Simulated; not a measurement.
**C₃H₉FSn: single points with varied inputs**

How do the results and run time of C₃H₉FSn respond when the settings are drawn wide?

Program: an electronic-structure code, Gaussian basis. Level of theory: the settings change from run to run. These are calculated values, not measurements.

### Step 1. The relaxed structure

The structure was relaxed beforehand with PBE0-D4 in a triple-zeta def2 set. Sn takes a core potential in def2 sets; no spin-orbit term is included.

14 atoms, charge 0, spin multiplicity 1.

Atoms are counted from 1 here; the program's logs count them from 0.

Bond lengths: C1–Sn2 2.131 Å, C1–H6 1.091 Å, C1–H7 1.090 Å, C1–H8 1.090 Å, Sn2–C3 2.132 Å, Sn2–C4 2.132 Å, Sn2–F5 1.942 Å, C3–H9 1.090 Å, C3–H10 1.091 Å, C3–H11 1.090 Å, C4–H12 1.091 Å, C4–H13 1.090 Å, C4–H14 1.090 Å. Angles: Sn2–C1–H6 110.6°, Sn2–C1–H7 109.6°, Sn2–C1–H8 109.6°, H6–C1–H7 109.0°, H6–C1–H8 109.0°, H7–C1–H8 109.0°, C1–Sn2–C3 114.6°, C1–Sn2–C4 114.6°, C1–Sn2–F5 103.7°, C3–Sn2–C4 114.6°, C3–Sn2–F5 103.7°, C4–Sn2–F5 103.7°, Sn2–C3–H9 109.6°, Sn2–C3–H10 110.6°, Sn2–C3–H11 109.6°, H9–C3–H10 109.0°, H9–C3–H11 109.0°, H10–C3–H11 109.0° and more.

As a file:

```xyz
14

C    -1.6479    1.2632   -0.0042
Sn    0.1951    0.2090   -0.1927
C     1.3007    0.0245    1.6203
C     0.0793   -1.5795   -1.3464
F     1.2898    1.3881   -1.2807
H    -2.3596    0.6882    0.5902
H    -1.4722    2.2229    0.4822
H    -2.0709    1.4385   -0.9935
H     1.4315    1.0088    2.0701
H     0.7757   -0.6218    2.3255
H     2.2810   -0.4026    1.4088
H    -0.5119   -2.3343   -0.8255
H     1.0829   -1.9695   -1.5169
H    -0.3866   -1.3647   -2.3083
```

### Step 2. CCSD(T)/def2-SVP

Set apart from the defaults: charge -1, multiplicity 2, 2 DIIS vectors.

in.yaml reads:

```yaml
crystal:
  periodic: [false, false, false]
  atoms:
    - {symbol: C, position_ang: [-1.647861, 1.263236, -0.004220]}
    - {symbol: Sn, position_ang: [0.195070, 0.209029, -0.192655]}
    - {symbol: C, position_ang: [1.300671, 0.024506, 1.620333]}
    - {symbol: C, position_ang: [0.079310, -1.579455, -1.346447]}
    - {symbol: F, position_ang: [1.289811, 1.388074, -1.280733]}
    - {symbol: H, position_ang: [-2.359587, 0.688173, 0.590204]}
    - {symbol: H, position_ang: [-1.472201, 2.222857, 0.482163]}
    - {symbol: H, position_ang: [-2.070926, 1.438451, -0.993485]}
    - {symbol: H, position_ang: [1.431464, 1.008841, 2.070110]}
    - {symbol: H, position_ang: [0.775742, -0.621827, 2.325529]}
    - {symbol: H, position_ang: [2.281049, -0.402620, 1.408830]}
    - {symbol: H, position_ang: [-0.511858, -2.334275, -0.825519]}
    - {symbol: H, position_ang: [1.082883, -1.969471, -1.516913]}
    - {symbol: H, position_ang: [-0.386567, -1.364718, -2.308295]}
basis:
  gaussian: {orbitals: def2-SVP}
total_charge: -1
magnetization: {spin_polarized: true, initial_magnetization: 1}
hamiltonian: {xc: {name: HF}}
correlation: {method: ccsd_t, diis_vectors: 2}
```

On the command line:

```bash
dft run in.yaml --threads 4 --pin off --events-out ev --progress --plain --max-ram 11315MiB
```

The log of the run (excerpt; [...] marks lines left out):

```text
Functional definition: HF
  name "HF"
  cite "Fock, Z. Phys. 61, 126 (1930) doi:10.1007/BF01340294"
  parent pbe
[...]
1379 factors; integrals over basis functions are off by at most 1.2e-3 eV
[...]
mean field -11738.30882437 eV, -431.3748927843 hartree, gradient 4.1e-6 eV, S^2 0.755011; 5 other end points of the search recorded, 0 dependent functions left out
determinant -11738.30882437 eV, -431.3748927843 hartree, with singles and doubles -11760.53086087 eV, -432.1915375627 hartree
determinant -11737.54233508 eV, -431.3467248223 hartree, with singles and doubles -11759.91681623 eV, -432.1689718384 hartree
8 core orbitals not correlated: weight in the atoms' cores, before any rotation towards them, 1.000 or more for the frozen orbitals, at most 0.000 for the correlated occupied ones
reference -11738.30882437 eV, -431.3748927843 hartree; 22, 21 occupied and 97, 98 virtual orbitals, 1379 factors
second order -20.64224032 eV of doubles, -0.00000000 eV of singles
cycle   1  -22.22337253 eV  change   -1.3e-3 eV  update   9.2e-3
[...]
cycle  15  -22.23328746 eV  change    1.1e-5 eV  update   2.0e-5
perturbative correction -0.60362222 eV, -0.0221827073 hartree
Total energy: -11761.14573405 eV, -432.2141337356 hartree
```

Run time: 2 min. Hardware: 4 threads of Arm Neoverse V2, shared host; peak memory 2.4 GiB.

⟨S²⟩ 0.755, T1 0.028.

### Step 3. r2SCAN/STO-3G

Set apart from the defaults: D3(BJ) dispersion.

Changes to in.yaml since step 2:

```diff
@@ -18,6 +18,4 @@
 basis:
-  gaussian: {orbitals: def2-SVP}
-total_charge: -1
-magnetization: {spin_polarized: true, initial_magnetization: 1}
-hamiltonian: {xc: {name: HF}}
-correlation: {method: ccsd_t, diis_vectors: 2}
+  gaussian: {orbitals: STO-3G}
+hamiltonian: {xc: {name: r2SCAN}, dispersion: d3bj}
+output: {forces: true}
```

The command is unchanged.

The log of the run (excerpt; [...] marks lines left out):

```text
Warning: the engine holds no damping parameters fitted to this dispersion correction and functional, so the run takes those fitted to r2scan beside the three-body term, which d3bj leaves out (hamiltonian.dispersion, under Limitations)
Functional definition: r2SCAN
  name "r2SCAN"
  cite "Furness, Kaplan, Ning, Perdew & Sun, J. Phys. Chem. Lett. 11, 8208 (2020) doi:10.1021/acs.jpclett.0c02405"
  cite "Furness, Kaplan, Ning, Perdew & Sun, J. Phys. Chem. Lett. 11, 9248 (2020) doi:10.1021/acs.jpclett.0c03077"
  parent r2scan
[...]
770 factors; integrals over basis functions are off by at most 2.7e-5 eV
[...]
mean field -168225.89462355 eV, -6182.1875998086 hartree, gradient 2.1e-5 eV, S^2 0.000000; 0 other end points of the search recorded, 0 dependent functions left out
[...]
reference -168225.89463068 eV, -6182.1876000705 hartree; 43, 43 occupied and 13, 13 virtual orbitals, 770 factors
Total energy: -168225.97553227 eV, -6182.1905731491 hartree
[...]
Atom 3 at     0.079310    -1.579455    -1.346447 Å, force    -0.086327     0.898604     0.844295 eV/Å
Atom 4 at     1.289811     1.388074    -1.280733 Å, force    -0.370916    -0.399596     0.368706 eV/Å
Atom 5 at    -2.359587     0.688173     0.590204 Å, force    -0.263163     0.133426     0.035954 eV/Å
Atom 6 at    -1.472201     2.222857     0.482163 Å, force    -0.181920     0.180248     0.060125 eV/Å
Atom 7 at    -2.070926     1.438451    -0.993485 Å, force    -0.228374     0.120243    -0.052878 eV/Å
Atom 8 at     1.431464     1.008841     2.070110 Å, force     0.122395     0.052782     0.227032 eV/Å
Atom 9 at     0.775742    -0.621827     2.325529 Å, force     0.141263    -0.036301     0.258814 eV/Å
Atom 10 at     2.281049    -0.402620     1.408830 Å, force     0.187342    -0.055333     0.176014 eV/Å
Atom 11 at    -0.511858    -2.334275    -0.825519 Å, force    -0.025911    -0.256388    -0.147929 eV/Å
Atom 12 at     1.082883    -1.969471    -1.516913 Å, force     0.061649    -0.220253    -0.130438 eV/Å
Atom 13 at    -0.386567    -1.364718    -2.308295 Å, force    -0.050886    -0.173481    -0.190905 eV/Å
Dipole moment:    -0.141345    -0.152291     0.140565 e Å
```

Wall time 1.7 s (4 threads of Arm Neoverse V2, shared host).

Largest force 1.236 eV/Å, dipole 1.20 D.

### Step 4. wB97/def2-TZVPP

Changes to in.yaml since step 3:

```diff
@@ -18,4 +18,3 @@
 basis:
-  gaussian: {orbitals: STO-3G}
-hamiltonian: {xc: {name: r2SCAN}, dispersion: d3bj}
-output: {forces: true}
+  gaussian: {orbitals: def2-TZVPP}
+hamiltonian: {xc: {name: wB97}}
```

The command is unchanged.

The log of the run (excerpt; [...] marks lines left out):

```text
Functional definition: wB97
  name "wB97"
  cite "Chai & Head-Gordon, J. Chem. Phys. 128, 084106 (2008) doi:10.1063/1.2834918"
  cite "Becke, J. Chem. Phys. 107, 8554 (1997) doi:10.1063/1.475007"
[...]
  # The coefficients of nought are those of the uniform gas.
[...]
      + integral(e_c_pw_opposite_spin*poly(b97_u_opposite, 1, cos1, cos2, cos3, cos4))
1615 factors; their error is unknown
536 factors; integrals over basis functions are off by at most 1.7e-5 eV
[...]
mean field -11810.32446909 eV, -434.0214189135 hartree, gradient 6.0e-5 eV, S^2 0.000000; 0 other end points of the search recorded, 0 dependent functions left out
reference -11810.32445525 eV, -434.0214184052 hartree; 29, 29 occupied and 271, 271 virtual orbitals, 1615 factors
Total energy: -11810.32445525 eV, -434.0214184052 hartree
```

Wall time 6.5 s (4 threads of Arm Neoverse V2, shared host); peak memory 0.7 GiB.

### Step 5. SVWN5/def2-TZVPD

Options: charge +1, multiplicity 2, atoms shaken by 0.03 Å, a grid of angular degree 47.

in.yaml reads:

```yaml
crystal:
  periodic: [false, false, false]
  atoms:
    - {symbol: C, position_ang: [-1.669111, 1.282566, 0.001466]}
    - {symbol: Sn, position_ang: [0.195690, 0.229460, -0.168793]}
    - {symbol: C, position_ang: [1.367515, 0.068839, 1.580959]}
    - {symbol: C, position_ang: [0.067124, -1.579226, -1.369547]}
    - {symbol: F, position_ang: [1.297707, 1.348801, -1.337975]}
    - {symbol: H, position_ang: [-2.333478, 0.684601, 0.580798]}
    - {symbol: H, position_ang: [-1.498526, 2.220289, 0.486526]}
    - {symbol: H, position_ang: [-2.086023, 1.401304, -0.887770]}
    - {symbol: H, position_ang: [1.447915, 0.980177, 2.003877]}
    - {symbol: H, position_ang: [0.808484, -0.619632, 2.277650]}
    - {symbol: H, position_ang: [2.225029, -0.399163, 1.368329]}
    - {symbol: H, position_ang: [-0.482032, -2.328561, -0.820968]}
    - {symbol: H, position_ang: [1.102583, -1.984322, -1.529898]}
    - {symbol: H, position_ang: [-0.379073, -1.389415, -2.273187]}
basis:
  gaussian: {orbitals: def2-TZVPD, final_grid: {core_spheres: 20, valence_spheres: 16, degree: 47}}
total_charge: 1
magnetization: {spin_polarized: true, initial_magnetization: 1}
hamiltonian: {xc: {name: SVWN5}}
```

The command is unchanged.

The log of the run:

```text
Functional definition: SVWN5
  name "SVWN5"
  cite "Dirac, Proc. Camb. Phil. Soc. 26, 376 (1930) doi:10.1017/S0305004100016108"
  cite "Slater, Phys. Rev. 81, 385 (1951) doi:10.1103/PhysRev.81.385"
  cite "Vosko, Wilk & Nusair, Can. J. Phys. 58, 1200 (1980) doi:10.1139/p80-159"
  exchange = slater_x
  correlation = vwn5_c
1582 factors; their error is unknown
mean field evaluation 1: about -11707.8023 eV, gradient 9.3e1 eV
mean field evaluation 2: about -11604.1819 eV, gradient 1.8e2 eV
mean field evaluation 4: about -11740.6017 eV, gradient 1.6e1 eV
mean field evaluation 8: about -11741.4323 eV, gradient 8.3e0 eV
mean field evaluation 16: about -11741.9237 eV, gradient 2.3e-1 eV
mean field evaluation 32: about -11736.5174 eV, gradient 2.6e1 eV
mean field -11741.89545417 eV, -431.5066989980 hartree, gradient 3.7e-6 eV, S^2 0.751897; 6 other end points of the search recorded, 0 dependent functions left out
reference -11741.89551039 eV, -431.5067010643 hartree; 29, 28 occupied and 259, 260 virtual orbitals, 1582 factors
Total energy: -11741.89551039 eV, -431.5067010643 hartree
```

Wall time 11 s (4 threads of Arm Neoverse V2, shared host); peak memory 0.73 GiB.

⟨S²⟩ 0.752.

### Step 6. B3LYP/def2-mTZVP

This run has atoms shaken by 0.08 Å.

in.yaml reads:

```yaml
crystal:
  periodic: [false, false, false]
  atoms:
    - {symbol: C, position_ang: [-1.617873, 1.245779, 0.139471]}
    - {symbol: Sn, position_ang: [0.139600, 0.086435, -0.246187]}
    - {symbol: C, position_ang: [1.297250, -0.045878, 1.510085]}
    - {symbol: C, position_ang: [-0.031395, -1.603670, -1.603910]}
    - {symbol: F, position_ang: [1.293184, 1.269736, -1.196378]}
    - {symbol: H, position_ang: [-2.339116, 0.709985, 0.467995]}
    - {symbol: H, position_ang: [-1.461338, 2.181900, 0.462229]}
    - {symbol: H, position_ang: [-2.056394, 1.371272, -0.979370]}
    - {symbol: H, position_ang: [1.445655, 1.048715, 2.118248]}
    - {symbol: H, position_ang: [0.704124, -0.542274, 2.229357]}
    - {symbol: H, position_ang: [2.271414, -0.464967, 1.359852]}
    - {symbol: H, position_ang: [-0.416294, -2.324074, -0.951754]}
    - {symbol: H, position_ang: [1.019389, -2.071615, -1.560387]}
    - {symbol: H, position_ang: [-0.407216, -1.383806, -2.392762]}
basis:
  gaussian: {orbitals: def2-mTZVP}
hamiltonian: {xc: {name: B3LYP}}
```

The command is unchanged.

The log of the run (excerpt; [...] marks lines left out):

```text
Functional definition: B3LYP
  name "B3LYP"
  cite "Stephens, Devlin, Chabalowski & Frisch, J. Phys. Chem. 98, 11623 (1994) doi:10.1021/j100096a001"
  cite "Becke, Phys. Rev. A 38, 3098 (1988) doi:10.1103/PhysRevA.38.3098"
  cite "Lee, Yang & Parr, Phys. Rev. B 37, 785 (1988) doi:10.1103/PhysRevB.37.785"
  cite "Vosko, Wilk & Nusair, Can. J. Phys. 58, 1200 (1980) doi:10.1139/p80-159"
[...]
1482 factors; their error is unknown
[...]
mean field -11808.95053232 eV, -433.9709276685 hartree, gradient 2.1e-5 eV, S^2 0.000000; 0 other end points of the search recorded, 0 dependent functions left out
reference -11808.95086682 eV, -433.9709399613 hartree; 29, 29 occupied and 110, 110 virtual orbitals, 1482 factors
Total energy: -11808.95086682 eV, -433.9709399613 hartree
```

Run time: 1.4 s. Hardware: 4 threads of Arm Neoverse V2, shared host.

[end of part 1 of 2]
